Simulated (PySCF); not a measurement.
# wB97M-V/6-31G(d) (spherical functions, nlc grid 1) run of CH2Br2 (dibromomethane)

What is the vertical ionisation energy of CH2Br2 (dibromomethane) at wB97M-V/6-31G* (spherical functions, nlc grid 1)? 

Program for the calculation: PySCF 2.14.0.

## 1. The structure to begin with

The species is CH2Br2 (5 atoms), meant as a singlet with charge 0. SMILES: `BrCBr`. The coordinates come from a PBE0-D4/def2-TZVP relaxation.

Bond lengths: Br1–C2 1.922 Å, C2–Br3 1.922 Å, C2–H4 1.084 Å, C2–H5 1.084 Å. Angles: Br1–C2–Br3 113.8°, Br1–C2–H4 107.8°, Br1–C2–H5 107.8°, Br3–C2–H4 107.8°, Br3–C2–H5 107.8°, H4–C2–H5 112.1°.

## 2. A single-point energy at wB97M-V/6-31G(d) (spherical functions, nlc grid 1)

File calc.py:

```python
# BrCBr
from pyscf import gto, dft

mol = gto.M(
    atom='''
Br      -0.582370      -0.873340       1.500320
C       -0.105050       0.124070      -0.071970
Br       1.613500      -0.344140      -0.794330
H       -0.075830       1.173320       0.198040
H       -0.850250      -0.079900      -0.832070
''',
    verbose=4,
    max_memory=1860,
    basis='6-31g*',
)

calc0 = dft.RKS(mol)
calc0.xc = 'wb97m-v'
calc0.nlcgrids.level = 1
calc0.conv_tol = 1e-10
calc0.grids.level = 4
calc0.kernel()
if not calc0.converged:
    calc0 = calc0.newton().run(calc0.mo_coeff, calc0.mo_occ)

energy = calc0.e_tot
print(f'total energy: {energy:.8f} hartree')
```

On the command line:

```bash
OMP_NUM_THREADS=1 python calc.py
```

Output:

```text
PySCF version 2.14.0

[INPUT] num. atoms = 5
[INPUT] num. electrons = 78
[INPUT] charge = 0
[INPUT] spin (= nelec alpha-beta = 2S) = 0
[INPUT] symmetry False subgroup None
[INPUT] Mole.unit = angstrom
[INPUT] Symbol           X                Y                Z      unit          X                Y                Z       unit  Magmom
[INPUT]  1 Br    -0.582370000000  -0.873340000000   1.500320000000 AA   -1.100519803163  -1.650373413628   2.835193899207 Bohr   0.0
[INPUT]  2 C     -0.105050000000   0.124070000000  -0.071970000000 AA   -0.198515729386   0.234458320275  -0.136003589185 Bohr   0.0
[INPUT]  3 Br     1.613500000000  -0.344140000000  -0.794330000000 AA    3.049073101986  -0.650330348508  -1.501066152526 Bohr   0.0
[INPUT]  4 H     -0.075830000000   1.173320000000   0.198040000000 AA   -0.143297932026   2.217253456475   0.374241361709 Bohr   0.0
[INPUT]  5 H     -0.850250000000  -0.079900000000  -0.832070000000 AA   -1.606739637411  -0.150989117353  -1.572384416467 Bohr   0.0

nuclear repulsion = 353.005280753216
number of shells = 34
number of NR pGTOs = 225
number of NR cGTOs = 82
basis = 6-31g*
ecp = {}

******** <class 'pyscf.dft.rks.RKS'> ********
method = RKS
initial guess = minao
damping factor = 0
level_shift factor = 0
DIIS = <class 'pyscf.scf.diis.CDIIS'>
diis_start_cycle = 1
diis_space = 8
diis_damp = 0
SCF conv_tol = 1e-10
SCF conv_tol_grad = None
SCF max_cycles = 50
direct_scf = True
direct_scf_tol = 1e-13
XC library pyscf.dft.libxc version 7.0.0
    S. Lehtola, C. Steigemann, M. J.T. Oliveira, and M. A.L. Marques.,  SoftwareX 7, 1–5 (2018)
XC functionals = wb97m-v
radial grids:
    Treutler-Ahlrichs [JCP 102, 346 (1995); DOI:10.1063/1.469408] (M4) radial grids

becke partition: Becke, JCP 88, 2547 (1988); DOI:10.1063/1.454033
pruning grids: <function nwchem_prune>
grids dens level: 4
symmetrized grids: False
atomic radii adjust function: <function treutler_atomic_radii_adjust>
** Following is NLC and NLC Grids **
NLC functional = wb97m-v
radial grids:
    Treutler-Ahlrichs [JCP 102, 346 (1995); DOI:10.1063/1.469408] (M4) radial grids

becke partition: Becke, JCP 88, 2547 (1988); DOI:10.1063/1.454033
pruning grids: <function nwchem_prune>
grids dens level: 1
symmetrized grids: False
atomic radii adjust function: <function treutler_atomic_radii_adjust>
small_rho_cutoff = 0
Set gradient conv threshold to 1e-05
Initial guess from minao.
tot grids = 120400
tot grids = 24792
init E= -5184.78178998875
  HOMO = -0.336297270525498  LUMO = -0.0316645627544512  gap/eV = 8.28948
cycle= 1 E= -5186.62349124787  delta_E= -1.84  |g|= 0.443  |ddm|=  2.1
  HOMO = -0.374932106089912  LUMO = -0.0125307983574086  gap/eV = 9.86144
cycle= 2 E= -5186.62201047046  delta_E= 0.00148  |g|= 0.508  |ddm|= 0.901
  HOMO = -0.375767101521027  LUMO = 0.0422660395793599  gap/eV = 11.37526
cycle= 3 E= -5186.6866506495  delta_E= -0.0646  |g|= 0.0317  |ddm|= 0.404
  HOMO = -0.378639188196704  LUMO = 0.0447069363231343  gap/eV = 11.51983
cycle= 4 E= -5186.6869382468  delta_E= -0.000288  |g|= 0.0131  |ddm|= 0.0499
  HOMO = -0.379021062899696  LUMO = 0.0460514766202342  gap/eV = 11.56681
cycle= 5 E= -5186.68698948517  delta_E= -5.12e-05  |g|= 0.0029  |ddm|= 0.0244
  HOMO = -0.378593105035358  LUMO = 0.0464345385531182  gap/eV = 11.56559
cycle= 6 E= -5186.68699533205  delta_E= -5.85e-06  |g|= 0.000873  |ddm|= 0.0107
  HOMO = -0.378795856397666  LUMO = 0.0462654291704681  gap/eV = 11.56651
cycle= 7 E= -5186.68699578503  delta_E= -4.53e-07  |g|= 0.000186  |ddm|= 0.00288
  HOMO = -0.378791506677626  LUMO = 0.0462842108447381  gap/eV = 11.56690
cycle= 8 E= -5186.68699581931  delta_E= -3.43e-08  |g|= 4.51e-05  |ddm|= 0.000808
  HOMO = -0.378788812163558  LUMO = 0.0462887487488555  gap/eV = 11.56695
cycle= 9 E= -5186.68699582125  delta_E= -1.94e-09  |g|= 1.38e-05  |ddm|= 0.000181
  HOMO = -0.3787885318881  LUMO = 0.0462881534831272  gap/eV = 11.56693
cycle= 10 E= -5186.68699582147  delta_E= -2.2e-10  |g|= 3.08e-06  |ddm|= 5.71e-05
  HOMO = -0.378789124513872  LUMO = 0.0462878592141838  gap/eV = 11.56693
cycle= 11 E= -5186.68699582148  delta_E= -1.09e-11  |g|= 9.19e-07  |ddm|= 1.43e-05
  HOMO = -0.378788929074288  LUMO = 0.0462879970942156  gap/eV = 11.56693
Extra cycle  E= -5186.68699582146  delta_E= 1.64e-11  |g|= 4.62e-07  |ddm|= 2.74e-06
converged SCF energy = -5186.68699582146
total energy: -5186.68699582 hartree
```

Wall time 67 s (1 thread of Arm Neoverse V1, shared host); peak memory 0.42 GiB.

## 3. The doublet cation, same level

File run.py:

```python
from pyscf import gto, dft

mol = gto.M(
    atom='''
Br    -1.100520    -1.650373     2.835194
C     -0.198516     0.234458    -0.136004
Br     3.049073    -0.650330    -1.501066
H     -0.143298     2.217253     0.374241
H     -1.606740    -0.150989    -1.572384
''',
    unit='bohr',
    spin=1,
    charge=1,
    max_memory=1860,
    verbose=4,
    basis='6-31g*',
)

calc0 = dft.UKS(mol, xc='wb97m-v')
calc0.grids.level = 4
calc0.conv_tol = 1e-10
calc0.nlcgrids.level = 1
calc0.kernel()
if not calc0.converged:
    calc0 = calc0.newton().run(calc0.mo_coeff, calc0.mo_occ)

energy = calc0.e_tot
print(f'total energy: {energy:.8f} hartree')
```

On the command line:

```bash
OMP_NUM_THREADS=1 python run.py
```

Output:

```text
PySCF version 2.14.0

[INPUT] num. atoms = 5
[INPUT] num. electrons = 77
[INPUT] charge = 1
[INPUT] spin (= nelec alpha-beta = 2S) = 1
[INPUT] symmetry False subgroup None
[INPUT] Mole.unit = bohr
[INPUT] Symbol           X                Y                Z      unit          X                Y                Z       unit  Magmom
[INPUT]  1 Br    -0.582370104162  -0.873339781118   1.500320053337 AA   -1.100520000000  -1.650373000000   2.835194000000 Bohr   0.0
[INPUT]  2 C     -0.105050143203   0.124069830518  -0.071970217394 AA   -0.198516000000   0.234458000000  -0.136004000000 Bohr   0.0
[INPUT]  3 Br     1.613499946031  -0.344139815578  -0.794329919287 AA    3.049073000000  -0.650330000000  -1.501066000000 Bohr   0.0
[INPUT]  4 H     -0.075830035970   1.173319758444   0.198039808592 AA   -0.143298000000   2.217253000000   0.374241000000 Bohr   0.0
[INPUT]  5 H     -0.850250191874  -0.079899937900  -0.832069779615 AA   -1.606740000000  -0.150989000000  -1.572384000000 Bohr   0.0

nuclear repulsion = 353.005286623411
number of shells = 34
number of NR pGTOs = 225
number of NR cGTOs = 82
basis = 6-31g*
ecp = {}

******** <class 'pyscf.dft.uks.UKS'> ********
method = UKS
initial guess = minao
damping factor = 0
level_shift factor = 0
DIIS = <class 'pyscf.scf.diis.CDIIS'>
diis_start_cycle = 1
diis_space = 8
diis_damp = 0
SCF conv_tol = 1e-10
SCF conv_tol_grad = None
SCF max_cycles = 50
direct_scf = True
direct_scf_tol = 1e-13
number electrons alpha = 39  beta = 38
XC library pyscf.dft.libxc version 7.0.0
    S. Lehtola, C. Steigemann, M. J.T. Oliveira, and M. A.L. Marques.,  SoftwareX 7, 1–5 (2018)
XC functionals = wb97m-v
radial grids:
    Treutler-Ahlrichs [JCP 102, 346 (1995); DOI:10.1063/1.469408] (M4) radial grids

becke partition: Becke, JCP 88, 2547 (1988); DOI:10.1063/1.454033
pruning grids: <function nwchem_prune>
grids dens level: 4
symmetrized grids: False
atomic radii adjust function: <function treutler_atomic_radii_adjust>
** Following is NLC and NLC Grids **
NLC functional = wb97m-v
radial grids:
    Treutler-Ahlrichs [JCP 102, 346 (1995); DOI:10.1063/1.469408] (M4) radial grids

becke partition: Becke, JCP 88, 2547 (1988); DOI:10.1063/1.454033
pruning grids: <function nwchem_prune>
grids dens level: 1
symmetrized grids: False
atomic radii adjust function: <function treutler_atomic_radii_adjust>
small_rho_cutoff = 0
Set gradient conv threshold to 1e-05
tot grids = 120400
tot grids = 24792
init E= -5184.78179033936
[... the frontier-level lines of each cycle are left out ...]


cycle= 1 E= -5186.16016187802  delta_E= -1.38  |g|= 0.435  |ddm|= 1.58
cycle= 2 E= -5186.15077080261  delta_E= 0.00939  |g|= 0.528  |ddm|= 0.859
cycle= 3 E= -5186.29022069158  delta_E= -0.139  |g|= 0.0469  |ddm|= 0.416
cycle= 4 E= -5186.29144630873  delta_E= -0.00123  |g|= 0.0254  |ddm|= 0.0549
cycle= 5 E= -5186.29184506164  delta_E= -0.000399  |g|= 0.00593  |ddm|= 0.0282
cycle= 6 E= -5186.29196695898  delta_E= -0.000122  |g|= 0.00176  |ddm|= 0.0209
cycle= 7 E= -5186.29197702244  delta_E= -1.01e-05  |g|= 0.000561  |ddm|= 0.00577
cycle= 8 E= -5186.29197794842  delta_E= -9.26e-07  |g|= 0.000134  |ddm|= 0.00212
cycle= 9 E= -5186.29197799583  delta_E= -4.74e-08  |g|= 4.82e-05  |ddm|= 0.000565
cycle= 10 E= -5186.29197800156  delta_E= -5.73e-09  |g|= 3.12e-05  |ddm|= 0.000196
cycle= 11 E= -5186.29197800271  delta_E= -1.15e-09  |g|= 1.27e-05  |ddm|= 7.34e-05
cycle= 12 E= -5186.29197800312  delta_E= -4.11e-10  |g|= 5.82e-06  |ddm|= 5.01e-05
cycle= 13 E= -5186.29197800322  delta_E= -9.91e-11  |g|= 3.16e-06  |ddm|= 2.38e-05
Extra cycle  E= -5186.29197800325  delta_E= -3.18e-11  |g|= 2.39e-06  |ddm|= 1.06e-05
converged SCF energy = -5186.29197800325  <S^2> = 0.75200703  2S+1 = 2.002006
total energy: -5186.29197800 hartree
```

Run time: 95 s. Hardware: 1 thread of Arm Neoverse V1, shared host; peak memory 0.44 GiB.

## 4. Results

At wB97M-V/6-31G* (spherical functions, nlc grid 1):

| quantity | value |
| --- | --- |
| singlet CH2Br2: total energy | -5186.68700 Eh |
| singlet CH2Br2: dipole moment | 1.63 D |
| singlet CH2Br2: HOMO energy | -10.31 eV |
| singlet CH2Br2: LUMO energy | 1.26 eV |
| singlet CH2Br2: HOMO–LUMO gap | 11.57 eV |
| doublet cation: total energy | -5186.29198 Eh |
| doublet cation: HOMO energy (highest over α and β) | -15.80 eV |
| doublet cation: LUMO energy (lowest over α and β) | -11.04 eV |
| doublet cation: ⟨S²⟩ | 0.752 |
| vertical ionisation energy (to the doublet cation) | 10.749 eV |

What this shows: Removing an electron at fixed nuclei costs 10.75 eV (1037 kJ/mol). −ε(HOMO) before ionisation, 10.31 eV, is 0.44 eV below this ionisation energy.
